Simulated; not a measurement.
# WSeS: the cost of one run

Computed with an electronic-structure code (DFT r²SCAN, scalar-relativistic, plane waves, PAW, unless a step's input says otherwise).

3 further runs of the same task are left out: 3 that didn't finish. Runs told in other sessions of the task aren't counted.

## Step 1: Starting point

The structure is trigonal, space group P3m1 (No. 156). Conventional cell: a = 3.245 Å, b = 3.245 Å, c = 23.285 Å, α = 90.00°, β = 90.00°, γ = 120.00°. Around S (site symmetry 3m) lie 3 W at 2.42 Å. Se (site symmetry 3m) is surrounded by 3 W at 2.52 Å. W (site symmetry 3m) has 6 S at 2.42 Å in its first shell of neighbours. W (site symmetry 3m) is surrounded by 6 Se at 2.52 Å.

As a file:

```
S Se W
1.0
     3.24461    0.00000    0.00000
    -1.62230    2.80991    0.00000
     0.00000    0.00000   23.28496
S Se W
2 2 2
Direct
  0.33333 0.66667 0.09092
  0.33333 0.66667 0.22311
  0.00000 0.00000 0.51730
  0.00000 0.00000 0.37240
  0.00000 0.00000 0.15700
  0.33333 0.66667 0.44487
```

This cell comes from an earlier session at r²SCAN: 35.382 Å³/atom at 0.00 GPa, on a 8×8×1 mesh.

Volume factors to run: 0.980, 1.020, 0.960, 1.040, 1.070.

## Step 2: At 0.980 of the relaxed volume

File input.yaml:

```yaml
crystal:
  lattice:
    - [3.2228318884, 0.0, 0.0]
    - [-1.6114159442, 2.7910542875, 0.0]
    - [0.0, 0.0, 23.1286828293]
  atoms:
    - { symbol: S, position: [0.3333333333, 0.6666666667, 0.0909231347] }
    - { symbol: S, position: [0.3333333333, 0.6666666667, 0.223107031] }
    - { symbol: Se, position: [0.0, 0.0, 0.5172997538] }
    - { symbol: Se, position: [0.0, 0.0, 0.3724040731] }
    - { symbol: W, position: [0.0, 0.0, 0.1569957735], spin: 0.05 }
    - { symbol: W, position: [0.3333333333, 0.6666666667, 0.4448742238], spin: 0.05 }
basis:
  ecutwfc: 500
  ecutrho_ratio: 4
kpoints:
  mp_grid: { grid: [8, 8, 1] }
hamiltonian:
  xc: r2scan
scf:
  occupations: { method: gaussian, width: 0.05 }
output:
  forces: true
  stress: true
  eigenvalues: true
  populations: true
magnetization:
  spin_polarized: true
relax:
  f_tol: 0.01
  max_steps: 40
  cell: { stress_tol: 0.1, fix: [volume] }
```

Command:

```bash
$ dft run input.yaml --threads 4 --pin off --max-ram 7168MiB --backend cpu --events-out ev --progress --plain --runs-dir out
```

Q: Estimate wall time and peak memory on 4 threads of Arm Neoverse V2, shared host.

About 69 s, with a peak of 1.1 GiB.
